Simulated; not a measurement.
# RhGe (P2_13): from the listed cell to zero pressure

Where does the pressure of RhGe (P2_13) vanish?

Method: DFT PBE, scalar-relativistic, plane waves, PAW.

**What was measured.**

From “Superconductivity and Magnetism in Noncentrosymmetric RhGe”, 2015, arxiv:1509.08249, for a powder of RhGe at 300 K: lattice constant a 4.85954 ± 0.00002 Å.

The results are compared with them further down.

## 1. The starting structure

The structure is cubic, space group P2_13 (No. 198). Conventional cell: a = 4.908 Å, b = 4.908 Å, c = 4.908 Å, α = 90.00°, β = 90.00°, γ = 90.00°. Ge (site symmetry 3) is surrounded by 4 Rh at 2.42 to 2.47 Å. Around Rh (site symmetry 3) lie 4 Ge at 2.42 to 2.47 Å.

Structure file:

```xyz
8
Lattice="4.9084 0.0000 0.0000 0.0000 4.9084 0.0000 0.0000 0.0000 4.9084" Properties=species:S:1:pos:R:3 pbc="T T T"
Ge    0.8162    1.6380    3.2704
Ge    1.6380    3.2704    0.8162
Ge    3.2704    0.8162    1.6380
Ge    4.0922    4.0922    4.0922
Rh    4.3302    3.0324    1.8760
Rh    3.0324    1.8760    4.3302
Rh    1.8760    4.3302    3.0324
Rh    0.5782    0.5782    0.5782
```

The moments start at Rh 1.00 μB.

## 2. First run, at the start cell

Input file input.yaml:

```yaml
crystal:
  lattice:
    - [4.90838903, 0.0, 0.0]
    - [0.0, 4.90838903, 0.0]
    - [0.0, 0.0, 4.90838903]
  atoms:
    - { symbol: Ge, position: [0.16628187, 0.33371813, 0.66628187] }
    - { symbol: Ge, position: [0.33371813, 0.66628187, 0.16628187] }
    - { symbol: Ge, position: [0.66628187, 0.16628187, 0.33371813] }
    - { symbol: Ge, position: [0.83371813, 0.83371813, 0.83371813] }
    - { symbol: Rh, position: [0.88220944, 0.61779056, 0.38220944], spin: 1.0 }
    - { symbol: Rh, position: [0.61779056, 0.38220944, 0.88220944], spin: 1.0 }
    - { symbol: Rh, position: [0.38220944, 0.88220944, 0.61779056], spin: 1.0 }
    - { symbol: Rh, position: [0.11779056, 0.11779056, 0.11779056], spin: 1.0 }
basis:
  ecutwfc: 420
  ecutrho_ratio: 4
kpoints:
  mp_grid: { grid: [8, 8, 8] }
hamiltonian:
  xc: pbe
scf:
  occupations: { method: gaussian, width: 0.05 }
output:
  forces: true
  stress: true
  eigenvalues: true
  populations: true
magnetization:
  spin_polarized: true
relax:
  f_tol: 0.01
  max_steps: 60
  cell: { stress_tol: 0.04 }
```

On the command line:

```
dft run input.yaml --threads 4 --pin off --max-ram 10240MiB --backend cpu --events-out ev --progress --plain --runs-dir out
```

The program printed:

```text
Warning: RAYON_NUM_THREADS=4 ignored (pool sized by the plan → 4); use --threads N
Engine: dft, aarch64-unknown-linux-gnu
Pseudopotentials: kind: paw
Pseudopotential: Ge, paw, valence charge 14, recommended cutoff 420 eV (normal), Ge.paw
Pseudopotential: Rh, paw, valence charge 17, recommended cutoff 420 eV (normal), Rh.paw
Functional definition: PBE
  parameter kappa = 0.804
  parameter beta = 0.06672455060314922
  exchange = pbe_x(kappa = kappa, mu = beta*pi^2/3)
  correlation = pbe_c(beta = beta)
Crystal: 8 atoms, lattice volume = 118.254 Å³
Basis set: ecut = 420 eV, 2325 PW (Γ), exchange–correlation on 72×72×72 points (8 copies of the dense FFT grid, shifted against one another)
Bands: 77, of which v1, the nominal top of the filled ones, is band 62 counted from 1 (61 counted from 0)
Symmetry: 12 space group operations
Space group: P213 (ITA 198), of the structure as read, at distance tolerance 4.9e-5 Å
Magnetic group: BNS 198.9 (UNI 1511), of the structure as read, at distance tolerance 4.9e-5 Å
k-points: 45 of 512 (time reversal used)
Non-local potential: Ge, projectors of the file, l = 0: 2, l = 1: 2, l = 2: 3, l = 3: 1
Non-local potential: Rh, projectors of the file, l = 0: 3, l = 1: 2, l = 2: 2, l = 3: 1
PAW form: soft (Blöchl's): semilocal exchange-correlation on the pseudo side does not see the compensation charge
PAW one-centre angular grid: Ge, 590 points (default); XC on 64 Gauss nodes
PAW one-centre angular grid: Rh, 590 points (default); XC on 64 Gauss nodes
Initial density: superposition of atomic densities (chi_scale 0.1, normalization cell)
Starting moments: Σ|m| = 4 μB on 4 of 8 sites
Initial wavefunctions: pseudopotential atomic-orbital guess
Functional: x = pbe(κ = 0.804, μ = 0.2195149727645171), c = pbe(β = 0.06672455060314922)
SCF iter   1: F=—  HF=-42796.657401 eV  |F-HF|=—  |Δ(HF+E_count)|=         —  Δρ=4.90e-2 (↑4.90e-2 ↓2.86e-2)  dr2=5.75e0  dr2_m=3.88e-1  M=1.518 μB ∫|m|=2.130 μB  β_m=0.30  ethr=3.10e-3  ⟨swp⟩=5.8  Hψ=22808  notcnv=0  defer=10
Mixer restart at iter 1: flushing history
preconditioner: auto → Kerker (q_TF=auto, 2.750 Å⁻¹)  [metal: Δε(μ)=0.015 eV  Ē_g=17.503 eV  σ=0.050 eV  W_gap=0.17  n_scr=32 (ndim 8)  ℏωp=32.8 eV  f_vac=0.000  D(μ)=5.56/eV (n_scr^D=56)]
spin=Collinear: Kerker preconditioning applied to the charge; magnetization (m = ρ↑ − ρ↓) channel mixes plain (no charge-response kernel on spin).
SCF iter   2: F=—  HF=-42795.092769 eV  |F-HF|=—  |Δ(HF+E_count)|=    1.56e0  Δρ=3.38e-2 (↑3.38e-2 ↓1.91e-2)  dr2=1.98e0  dr2_m=3.05e-1  M=1.116 μB ∫|m|=1.807 μB  β_m=0.53  ethr=3.10e-3  ⟨swp⟩=2.0  Hψ=8627  notcnv=0  defer=695
SCF iter   3: F=—  HF=-42795.114980 eV  |F-HF|=—  |Δ(HF+E_count)|=   2.22e-2  Δρ=1.53e-2 (↑1.06e-2 ↓1.53e-2)  dr2=3.03e-1  dr2_m=1.25e-1  M=0.390 μB ∫|m|=1.006 μB  β_m=0.77  ethr=1.60e-3  ⟨swp⟩=2.0  Hψ=9358  notcnv=0  defer=695
SCF iter   4: F=—  HF=-42795.423315 eV  |F-HF|=—  |Δ(HF+E_count)|=   3.08e-1  Δρ=4.69e-3 (↑4.69e-3 ↓2.51e-3)  dr2=2.44e-2  dr2_m=9.18e-3  M=0.045 μB ∫|m|=0.262 μB  β_m=0.88  ethr=2.44e-4  ⟨swp⟩=2.4  Hψ=11737  notcnv=0  defer=738
SCF iter   5: F=—  HF=-42795.437437 eV  |F-HF|=—  |Δ(HF+E_count)|=         —  Δρ=1.13e-3 (↑8.41e-4 ↓1.13e-3)  dr2=3.84e-3  dr2_m=3.20e-4  M=-0.003 μB ∫|m|=0.022 μB  β_m=0.88  ethr=1.96e-5  ⟨swp⟩=2.1  Hψ=12238  notcnv=0  defer=738
Mixer restart at iter 5: flushing history
SCF iter   6: F=—  HF=-42795.440790 eV  |F-HF|=—  |Δ(HF+E_count)|=   3.35e-3  Δρ=4.20e-4 (↑4.20e-4 ↓3.59e-4)  dr2=3.03e-4  dr2_m=1.54e-5  M=-0.000 μB ∫|m|=0.007 μB  β_m=0.78  ethr=3.10e-6  ⟨swp⟩=2.0  Hψ=11114  notcnv=0  defer=738
SCF iter   7: F=—  HF=-42795.440254 eV  |F-HF|=—  |Δ(HF+E_count)|=   5.36e-4  Δρ=2.04e-4 (↑2.04e-4 ↓1.69e-4)  dr2=2.07e-4  dr2_m=5.50e-6  M=-0.000 μB ∫|m|=0.004 μB  β_m=0.78  ethr=2.45e-7  ⟨swp⟩=2.0  Hψ=10492  notcnv=0  defer=738
SCF iter   8: F=—  HF=-42795.440197 eV  |F-HF|=—  |Δ(HF+E_count)|=   5.71e-5  Δρ=6.40e-5 (↑6.40e-5 ↓5.98e-5)  dr2=1.83e-5  dr2_m=5.57e-7  M=-0.000 μB ∫|m|=0.001 μB  β_m=0.89  ethr=1.67e-7  ⟨swp⟩=2.1  Hψ=10806  notcnv=0  defer=738
SCF iter   9: F=—  HF=-42795.440196 eV  |F-HF|=—  |Δ(HF+E_count)|=   8.78e-7  Δρ=1.54e-5 (↑1.51e-5 ↓1.54e-5)  dr2=1.00e-6  dr2_m=3.95e-8  M=-0.000 μB ∫|m|=0.000 μB  β_m=0.95  ethr=1.48e-8  ⟨swp⟩=2.7  Hψ=10822  notcnv=0  defer=738
SCF iter  10: F=—  HF=-42795.440196 eV  |F-HF|=—  |Δ(HF+E_count)|=   6.95e-8  Δρ=3.35e-6 (↑3.35e-6 ↓3.24e-6)  dr2=4.60e-8  dr2_m=7.21e-10  M=-0.000 μB ∫|m|=0.000 μB  β_m=0.97  ethr=8.09e-10  ⟨swp⟩=2.2  Hψ=11107  notcnv=0  defer=738
SCF iter  11: F=-42795.440196 eV  HF=-42795.440196 eV  |F-HF|=2.19e-9  |Δ(HF+E_count)|=   2.15e-9  Δρ=9.24e-7 (↑9.24e-7 ↓9.04e-7)  dr2=4.86e-9  dr2_m=7.57e-13  M=-0.000 μB ∫|m|=0.000 μB  ethr=3.71e-11  ⟨swp⟩=6.7  Hψ=27561  notcnv=0
WARN: the starting moments were not kept: the SCF closed with an absolute magnetisation of 9.0e-7 μB, where they sum to 4 μB in size (4 sites). That is at most 0.1 of that sum. Measured as dr2_m measures the in/out step, that magnetisation stands 8.3e-14 eV from none, at or under the dr2_threshold of 1.0e-7 eV: it is no larger than a step whose dr2_m would equal this threshold. The system may hold no moment; this SCF shows only that its start led to no more than that. To try another start: raise the starting moments (crystal.atoms[].spin, magnetization.per_species, magnetization.initial_magnetization, or on a non-collinear deck that types none of these the spinor_matrix: blocks that start its atoms; where the total moment is fixed, keep their sum and leave initial_magnetization as it is; typed ones take the place of any that the run laid by itself, positive ones on a crystal's lanthanoids without a Hubbard term where scf.initial_density.shell_occupations: [] is typed) or, if the notice of its spin-set hold's release reads "site moments contracting" or "site moments show no strong build", lengthen the hold (scf.mixing.spin_hold: { on: { confirm: 4 } }). Each may lead to a state that holds a moment. A second SCF, from the converged charge density, with the starting moments and any scf.initial_density.shell_occupations laid on it anew, would have followed, and was not run: the deck does not ask for one (magnetization.retry_lost_moments is false, the default). To let it run, set magnetization.retry_lost_moments: true and run the deck again, where that key's refused combinations let it; where memory then withholds it, that run's warning says so.
SCF 1 converged in 11 iterations: F = -42795.440196 eV  dr2 = 4.86e-9
relax step   1: F+E_penalty+E_count = -42795.44019635 eV  Δ(F+E_penalty+E_count) = +0.000e0 eV  max|allowed force component| = 1.248e-1 eV/Å  Δτ_max = 0.0000 Å  P = +4.435 GPa  Ω = 118.254 Å³  (11 SCF iters, dr2 threshold 1.00e-7 eV, accepted)
[... from here on, the SCF cycles and remarks between the steps are left out ...]
relax step   2: F+E_penalty+E_count = -42795.46769456 eV  Δ(F+E_penalty+E_count) = -2.750e-2 eV  max|allowed force component| = 1.002e-2 eV/Å  Δτ_max = 0.0087 Å  P = -1.675 GPa  Ω = 122.553 Å³  energy of the carried Pulay correction = -2.192e-3 eV  (9 SCF iters, dr2 threshold 8.00e-7 eV, accepted)
relax step   3: F+E_penalty+E_count = -42795.47720050 eV  Δ(F+E_penalty+E_count) = -9.506e-3 eV  max|allowed force component| = 2.814e-2 eV/Å  Δτ_max = 0.0081 Å  P = -0.010 GPa  Ω = 121.108 Å³  energy of the carried Pulay correction = -1.464e-3 eV  (8 SCF iters, dr2 threshold 8.00e-7 eV, accepted)
relax step   4: F+E_penalty+E_count = -42795.48034868 eV  Δ(F+E_penalty+E_count) = -3.148e-3 eV  max|allowed force component| = 6.224e-3 eV/Å  Δτ_max = 0.0225 Å  P = -0.036 GPa  Ω = 120.453 Å³  energy of the carried Pulay correction = -1.131e-3 eV  (7 SCF iters, dr2 threshold 4.95e-8 eV, accepted)
relax step   5: F+E_penalty+E_count = -42795.48142732 eV  Δ(F+E_penalty+E_count) = -1.079e-3 eV  max|allowed force component| = 6.253e-3 eV/Å  Δτ_max = 0.0000 Å  P = -0.042 GPa  Ω = 120.453 Å³  stress off target by 4.16e-2 GPa  SCF on the basis re-selected at this cell (its energy is not comparable with the rows above)  (8 SCF iters)
relax step   6: F+E_penalty+E_count = -42795.48148886 eV  Δ(F+E_penalty+E_count) = -6.155e-5 eV  max|allowed force component| = 7.015e-4 eV/Å  Δτ_max = 0.0016 Å  P = +0.001 GPa  Ω = 120.390 Å³  energy of the carried Pulay correction = +3.066e-5 eV  (6 SCF iters, dr2 threshold 4.32e-9 eV, accepted)
relax step   7: F+E_penalty+E_count = -42795.48146393 eV  Δ(F+E_penalty+E_count) = +2.493e-5 eV  max|allowed force component| = 7.007e-4 eV/Å  Δτ_max = 0.0000 Å  P = +0.001 GPa  Ω = 120.390 Å³  stress off target by 5.57e-4 GPa  SCF on the basis re-selected at this cell (its energy is not comparable with the rows above)  (5 SCF iters)
basis re-selected at this cell: Δ(F+E_penalty+E_count) = +2.493e-5 eV, ΔP = +0.000 GPa vs the last step (what re-selecting the basis moved, of the pressure what is left beyond the Pulay correction that the steps carried, after the strain that the cell walked since its last selection, with what the two solves' SCF thresholds leave and, on support functions, any second-order correction that the steps lacked; it is no measure of the basis error at this ecutwfc). This SCF's stress stands 5.57e-4 GPa from its target on what of the cell is left free (relax.cell.stress_tol is 4.00e-2 GPa) and its largest allowed force component is 7.01e-4 eV/Å (relax.f_tol is 1.00e-2 eV/Å): within both
SCF converged after 5 iterations
Magnetization: 0.0000 μB (62.0000 up, 62.0000 down)
Absolute magnetization: 0.0000 μB (∫|ρ↑−ρ↓|, with the PAW one-centre terms)
Spin contamination: 0.0000 ħ² per cell (⟨S²⟩ above its minimum at these occupations)
Per-site moments (μB) at R_I (Å): [(-1.4898961194962409e-9, 1.007558651193087), (-1.4898962279058177e-9, 1.007558651193087), (-1.4898963178128128e-9, 1.007558651193087), (-1.4898964975059865e-9, 1.007558651193087), (2.192116710876025e-9, 1.007558651193087), (2.1921165826360726e-9, 1.007558651193087), (2.192116571278463e-9, 1.007558651193087), (2.192116628515555e-9, 1.007558651193087)]
Free energy (F): -42795.481464 eV
Harris-Foulkes:  -42795.481464 eV  (|F-HF|=2.18e-11)
Internal energy: -42795.479976 eV  (E = F + TS)
E sigma→0 (E₀):  -42795.480720 eV
Entropy (-TS):   -0.001488 eV (-0.186 meV/atom)
Fermi energy:    17.356377 eV
--- Per-component energies (eV) ---
  E_band       = -784.386504
  E_kinetic    = 2753.006786
  E_local      = -14938.752912  (includes V_loc(G=0)·N_el)
  E_nonlocal   = 3100.139567
  E_hartree    = 6012.665588
  E_xc         = -1193.573340
  E_vxc        = -1377.994532  (∫ρ·V_xc dr)
  E_paw        = -22433.952873  (= ΣΔE_a)
  E_vpaw       = -2346.121850  (= ΣTr[D̂ρ^β])
  E_aug_tail   = 0.004811  (compensation charges beyond the density's cutoff)
  E_ewald      = -16095.017603
  E_smearing   = -0.001488  (= −TS)
  E_closure    = -0.000000  (closes the sum)
  Σ components = -42795.481464   (vs F -42795.481464, Δ=0.00e0)
--- Forces (eV/Å), atoms counted from 1 ---
  atom   1  Ge    -0.00070073     0.00070073    -0.00070073
  atom   2  Ge     0.00070073    -0.00070073    -0.00070073
  atom   3  Ge    -0.00070073    -0.00070073     0.00070073
  atom   4  Ge     0.00070073     0.00070073     0.00070073
  atom   5  Rh     0.00009001    -0.00009001     0.00009001
  atom   6  Rh    -0.00009001     0.00009001     0.00009001
  atom   7  Rh     0.00009001     0.00009001    -0.00009001
  atom   8  Rh    -0.00009001    -0.00009001    -0.00009001
  max |Σ_I F_I| component: 1.18e-16 eV/Å
--- Stress (GPa, compression-positive) ---
        0.000557      -0.000000       0.000000
       -0.000000       0.000557       0.000000
        0.000000       0.000000       0.000557
  P = ⅓ Tr σ = 0.0006 GPa (0.006 kbar)
--- Band table (eV; the first three rows and the last of 90) ---
  k-point 0 ↑: bands = ["-61.0034", "-60.9872", "-60.9872", "-60.9872", "-28.9888", "-28.9888", "-28.9888", "-28.9720", "-28.9720", "-28.9720", "-28.9137", "-28.9076", "-28.9076", "-28.8775", "-28.8775", "-28.8775", "-7.5217", "-7.5217", "-7.5217", "-7.4984", "-7.4984", "-7.4984", "-7.4667", "-7.4667", "-7.4654", "-7.4654", "-7.4654", "-7.4408", "-7.4408", "-7.4343", "-7.4334", "-7.4334", "-7.4334", "-7.4187", "-7.4187", "-7.4187", "4.9475", "8.6983", "8.6983", "8.6983", "12.3716", "12.3716", "12.3716", "12.9891", "13.2717", "13.2717", "13.2717", "13.6801", "13.6801", "13.6801", "13.9284", "13.9284", "14.9324", "14.9324", "14.9324", "16.1747", "16.1747", "16.2608", "16.2608", "16.2608", "17.1567", "17.1567", "17.1567", "19.3890", "19.3890", "19.3890", "20.6840", "20.6840", "21.5780", "21.5780", "21.5780", "22.0875", "23.7638", "23.7638", "23.7638", "24.5412", "25.4444"]
[... 3 lines left out ...]
--- Relaxed structure (5 steps of the walk, 5 accepted, 2 SCFs on fresh bases) ---
  F+E_penalty+E_count = -42795.48146393 eV   max|allowed force component| = 7.007e-4 eV/Å   (the final SCF, on the basis selected at the relaxed cell)
  cell:  # Å, volume = 120.3899 Å³
    - [4.937761065123733, -1.0271626370065257e-33, -2.311115933264683e-33]
    - [-8.9876730738071e-34, 4.937761065123733, 3.209883240645393e-34]
    - [-2.824697251767946e-33, 3.209883240645393e-34, 4.937761065123733]
  atoms:
    - { symbol: Ge, position: [0.16504668597874794, 0.334953314021252, 0.665046685978748] }
    - { symbol: Ge, position: [0.334953314021252, 0.665046685978748, 0.16504668597874794] }
    - { symbol: Ge, position: [0.665046685978748, 0.16504668597874794, 0.334953314021252] }
    - { symbol: Ge, position: [0.8349533140212518, 0.8349533140212518, 0.8349533140212518] }
    - { symbol: Rh, position: [0.8794483417857901, 0.6205516582142098, 0.37944834178579023] }
    - { symbol: Rh, position: [0.6205516582142098, 0.37944834178579023, 0.8794483417857901] }
    - { symbol: Rh, position: [0.37944834178579023, 0.8794483417857901, 0.6205516582142098] }
    - { symbol: Rh, position: [0.12055165821420971, 0.12055165821420971, 0.12055165821420971] }
--- Löwdin populations: 8 sites ---
  site symbol       q [e]    m [muB]
     0     Ge     14.0430    -0.0000
     1     Ge     14.0430    -0.0000
     2     Ge     14.0430    -0.0000
     3     Ge     14.0430    -0.0000
     4     Rh     16.8405     0.0000
     5     Rh     16.8405     0.0000
     6     Rh     16.8405     0.0000
     7     Rh     16.8405     0.0000
  spilling = 0.003757 (of n_electrons = 124.000000)
```

It took 4.2 min on 4 threads of Arm Neoverse V1, shared host; peak memory 0.91 GiB.

Step by step:

| step | energy from step 1 (meV/atom) | largest force component (eV/Å) | pressure (GPa) | volume (Å³/atom) |
| --- | --- | --- | --- | --- |
| 1 | 0.0 | 0.125 | 4.43 | 14.782 |
| 2 | -3.4 | 0.010 | -1.68 | 15.319 |
| 3 | -4.6 | 0.028 | -0.01 | 15.139 |
| 4 | -5.0 | 0.006 | -0.04 | 15.057 |
| 5 | -5.2 | 0.006 | -0.04 | 15.057 |
| 6 | -5.2 | 0.001 | 0.00 | 15.049 |
| 7 | -5.2 | 0.001 | 0.00 | 15.049 |

Step 1 is the start. Step 5 repeats a cell on a basis chosen anew, so the energy can jump there without a move. Step 7 repeats the geometry before it on a plane-wave basis chosen anew for the final cell, which leaves the energy as it was.

In short: volume 15.049 Å³/atom, pressure 0.00 GPa, metallic, no moment left.

## 3. What came out

| quantity | value |
| --- | --- |
| volume | 15.049 Å³/atom |
| pressure | 0.00 GPa |
| conventional cell | a = 4.938 Å, b = 4.938 Å, c = 4.938 Å, α = 90.00°, β = 90.00°, γ = 90.00° |
| gap on the mesh | none (metal) |

The volume went from 14.78 to 15.05 Å³/atom (+1.8 %), where 0.00 GPa is left. A measured lattice constant a of RhGe is 4.85954 Å (300 K; powder; “Superconductivity and Magnetism in Noncentrosymmetric RhGe”, 2015, arxiv:1509.08249); the calculated 4.938 Å misses it by +1.6 %. The calculation has no thermal expansion or zero-point motion. A run loses the moments it was seeded with; other starts can end magnetic.
